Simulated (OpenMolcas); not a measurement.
# Cm³⁺ among point charges: CASSCF levels and susceptibility, part 2 of 2

How does a field of 8 point charges split the states of Cm³⁺, and what χT follows?

OpenMolcas 26.06; ANO-RCC-VTZP, DKH2, active space 7 electrons in 7 orbitals (5f), orbitals: highest spin of each parity. Surroundings: 8 point charges of -2 e arranged as a square antiprism (D4d), 3.02 Å from the ion, with a polar angle of 50.4° against the regular 57.3°. The steps go on from the part before.

## 6. RASSI: spin-orbit coupling between the states

a.inp

```
&RASSI
NrOfJobIphs=2 1 21
1
1 2 3 4 5 6 7 8 9 10 11 12 13 14 15 16 17 18 19 20 21
IphNames
JOB001
JOB002
EJob
SpinOrbit
DIPRint=1.0
SOCoupling=1000.0
Subsets=2
Property=9
'ANGMOM' 1 'ANGMOM' 2 'ANGMOM' 3 'MLTPL  1' 1 'MLTPL  1' 2 'MLTPL  1' 3
'AMFI' 1 'AMFI' 2 'AMFI' 3
SOProperty=3
'ANGMOM' 1 'ANGMOM' 2 'ANGMOM' 3
```

The log of the run:

```text
SPIN-FREE ENERGIES:
  (Shifted by EMIN (a.u.) =     -31198.3049660311)

 SF State       Relative EMIN(au)   Rel lowest level(eV)    D:o, cm**(-1)      L_eff

     1             0.0000000000        0.0000000000              0.0000         0.0
     2             0.1408765782        3.8334469822          30918.8351         1.0
     3             0.1413912868        3.8474529169          31031.8005         1.0
     4             0.1413912868        3.8474529169          31031.8005         1.0
     5             0.1477174727        4.0195972053          32420.2379         6.0
     6             0.1477174727        4.0195972053          32420.2379         6.0
     7             0.1482336805        4.0336439343          32533.5324         6.0
     8             0.1482336805        4.0336439343          32533.5324         6.0
     9             0.1488389006        4.0501128126          32666.3628         6.0
    10             0.1488423034        4.0502054063          32667.1097         6.0
    11             0.1491610772        4.0588796835          32737.0724         6.0
    12             0.1491610772        4.0588796835          32737.0724         6.0
    13             0.1492740155        4.0619528915          32761.8595         6.0
    14             0.1492740155        4.0619528915          32761.8595         6.0
    15             0.1492908612        4.0624112871          32765.5567         6.0
    16             0.1492938520        4.0624926721          32766.2131         6.0
    17             0.1492938520        4.0624926721          32766.2131         6.0
    18             0.1650084609        4.4901089646          36215.1711         2.0
    19             0.1659877453        4.5167566503          36430.0992         2.0
    20             0.1659877453        4.5167566503          36430.0992         2.0
    21             0.1674744500        4.5572119460          36756.3932         2.0
    22             0.1674744500        4.5572119460          36756.3932         2.0
     Dipole printing threshold changed to   1.00000000E+00

++ Dipole transition strengths (spin-free states):
   -----------------------------------------------
     for osc. strength at least  1.00000000E+00

  ( Max oscillator strength is only    3.2657793729819407E-007 )
--
Eigenvalues of complex Hamiltonian:
   -----------------------------------
  (Shifted by EMIN (a.u.) =     -31198.3049660311)

 SO State       Relative EMIN(au)   Rel lowest level(eV)    D:o, cm**(-1)     J-value

     1            -0.0183372921        0.0000000000              0.0000         1.4
     2            -0.0183372921        0.0000000000              0.0000         1.4
     3            -0.0182700721        0.0018291494             14.7531         2.6
     4            -0.0182700721        0.0018291494             14.7531         2.6
     5            -0.0182236056        0.0030935673             24.9513         3.2
     6            -0.0182236056        0.0030935673             24.9513         3.2
     7            -0.0181998058        0.0037411915             30.1747         3.5
     8            -0.0181998058        0.0037411915             30.1747         3.5
     9             0.1215661447        3.8069664542          30705.2552         1.2
    10             0.1215661447        3.8069664542          30705.2552         1.2
    11             0.1233647325        3.8559085225          31099.9996         2.1
    12             0.1233647325        3.8559085225          31099.9996         2.1
    13             0.1243425310        3.8825157756          31314.6016         2.5
    14             0.1243425310        3.8825157756          31314.6016         2.5
    15             0.1300900009        4.0389123994          32576.0254         1.5
    16             0.1300900009        4.0389123994          32576.0254         1.5
    17             0.1311229095        4.0670192737          32802.7226         1.1
    18             0.1311229095        4.0670192737          32802.7226         1.1
    19             0.1327616744        4.1116123374          33162.3900         1.4
    20             0.1327616744        4.1116123374          33162.3900         1.4
    21             0.1351466021        4.1765095264          33685.8211         2.6
    22             0.1351466021        4.1765095264          33685.8211         2.6
    23             0.1369932848        4.2267603243          34091.1211         3.1
    24             0.1369932848        4.2267603243          34091.1211         3.1
    25             0.1376836789        4.2455469044          34242.6451         3.4
    26             0.1376836789        4.2455469044          34242.6451         3.4
    27             0.1467868845        4.4932577466          36240.5678         2.2
    28             0.1467868845        4.4932577466          36240.5678         2.2
    29             0.1468481676        4.4949253464          36254.0179         2.6
    30             0.1468481676        4.4949253464          36254.0179         2.6
    31             0.1468839047        4.4958978015          36261.8613         2.0
    32             0.1468839047        4.4958978015          36261.8613         2.0
    33             0.1470747577        4.5010911760          36303.7486         1.9
    34             0.1470747577        4.5010911760          36303.7486         1.9
    35             0.1473480780        4.5085286000          36363.7355         1.6
    36             0.1473480780        4.5085286000          36363.7355         1.6
    37             0.1477174729        4.5185803475          36444.8083         2.5
    38             0.1477174729        4.5185803475          36444.8083         2.5
    39             0.1478870531        4.5231948597          36482.0269         4.5
    40             0.1478870531        4.5231948597          36482.0269         4.5
    41             0.1481059448        4.5291512059          36530.0680         4.0
Weights of the five most important spin-orbit-free states for each spin-orbit state.

 SO State  Total energy (au)           Spin-free states, spin, and weights
 -------------------------------------------------------------------------------------------------------
    1        -0.018337       1 3.5  0.8915    3 2.5  0.0537    4 2.5  0.0537   21 2.5  0.0006   22 2.5  0.0006
    2        -0.018337       1 3.5  0.8915    3 2.5  0.0537    4 2.5  0.0537   21 2.5  0.0006   22 2.5  0.0006
    3        -0.018270       1 3.5  0.8923    3 2.5  0.0374    4 2.5  0.0374    2 2.5  0.0300   18 2.5  0.0012
    4        -0.018270       1 3.5  0.8923    4 2.5  0.0374    3 2.5  0.0374    2 2.5  0.0300   18 2.5  0.0012
    5        -0.018224       1 3.5  0.8929    2 2.5  0.0499    4 2.5  0.0266    3 2.5  0.0266   20 2.5  0.0011
    6        -0.018224       1 3.5  0.8929    2 2.5  0.0499    4 2.5  0.0266    3 2.5  0.0266   20 2.5  0.0011
    7        -0.018200       1 3.5  0.8932    2 2.5  0.0599    3 2.5  0.0213    4 2.5  0.0213   19 2.5  0.0018
    8        -0.018200       1 3.5  0.8932    2 2.5  0.0599    3 2.5  0.0213    4 2.5  0.0213   19 2.5  0.0018
    9         0.121566       2 2.5  0.4759    4 2.5  0.1225    3 2.5  0.1225   18 2.5  0.1007   19 2.5  0.0585
   10         0.121566       2 2.5  0.4759    4 2.5  0.1225    3 2.5  0.1225   18 2.5  0.1007   19 2.5  0.0585
   11         0.123365       2 2.5  0.2511    4 2.5  0.2374    3 2.5  0.2374   20 2.5  0.0734   19 2.5  0.0734
   12         0.123365       2 2.5  0.2511    4 2.5  0.2374    3 2.5  0.2374   20 2.5  0.0734   19 2.5  0.0734
```

These steps: 61 s of run time, 1 thread of Intel Xeon Platinum 8488C (Sapphire Rapids), shared host.

Spin-free states:

```
state  degeneracy  E (cm-1)
octet           1         0
```

With spin-orbit coupling:

```
E (cm-1)  Degeneracy  2S+1     J  abs mJ (%)                g
     0.0           2     8  3.50   7/2 (100)  0.00 0.00 13.80
    14.8           2     8  3.50   5/2 (100)   0.00 0.00 9.86
    25.0           2     8  3.50   3/2 (100)   0.00 0.00 5.91
    30.2           2     8  3.50   1/2 (100)   1.97 7.89 7.89
```

The table of states holds 1 of 14 computed; the rest, higher up, is left out. Principal g values are given for doublets only; a zero marks a field direction without first-order Zeeman splitting.

Powder χT (cm³ K/mol): 6.27 at 2 K, 6.71 at 5 K, 7.17 at 10 K, 7.49 at 20 K, 7.62 at 50 K, 7.65 at 100 K, 7.65 at 150 K, 7.65 at 200 K, 7.65 at 250 K, 7.65 at 300 K.

Stevens parameters of the J = 7/2 multiplet, 30 cm⁻¹ wide (cm⁻¹): B20 = -8.372e-01, B40 = 2.667e-04, B60 = -4.655e-07.

Orbitals of the lowest block (energies include the constant potential of the surroundings):

```
shell     space  energy (hartree)  mean occupation  ⟨r²⟩ (bohr²)
   1s  inactive        -4724.0177            2.000      0.000203
   2s  inactive         -904.6854            2.000       0.00336
   2p  inactive         -748.1127            6.000       0.00305
   3s  inactive         -233.5850            2.000        0.0219
   3p  inactive         -189.7986            6.000        0.0237
   3d  inactive         -150.7615           10.000        0.0201
   4s  inactive          -61.4182            2.000         0.101
   4p  inactive          -46.8437            6.000         0.117
   4d  inactive          -31.8770           10.000         0.128
   4f  inactive          -16.7301           14.000         0.124
   5s  inactive          -13.0589            2.000         0.428
   5p  inactive           -8.3401            6.000         0.537
   5d  inactive           -3.1396           10.000         0.743
   5f      RAS2                              7.000          1.63
   6s  inactive           -0.5052            2.000          2.10
   6p  inactive            0.7552            6.000          3.06
```

## 7. Results

What follows sums up all 2 parts.

```
                 quantity                              value
                   method                             CASSCF
   spin-free ground state  octet, 1-fold in its orbital part
             lowest level      2-fold, g = 0.00, 0.00, 13.80
               next level                          14.8 cm⁻¹
              χT at 300 K                     7.65 cm³ K/mol
effective moment at 300 K                            7.82 μB
```

In words: The spin-free ground state (octet) comes to 100 % from free-ion S terms and keeps the highest spin of the shell. The sextets, quartets rest on orbitals optimised for another spin in at least one step, which raises them against the optimised states. Not all states of the active space went into the spin-orbit step. Terms of lower spin are left out of the spin-orbit mixing, so the small splitting that they give the half-filled shell's ground term is missing or unsound. High states of lower spin are left out of the spin-orbit mixing, so the order of close 5f levels may be wrong. Point charges carry no covalency, so the field is a model and not that of real ligands.
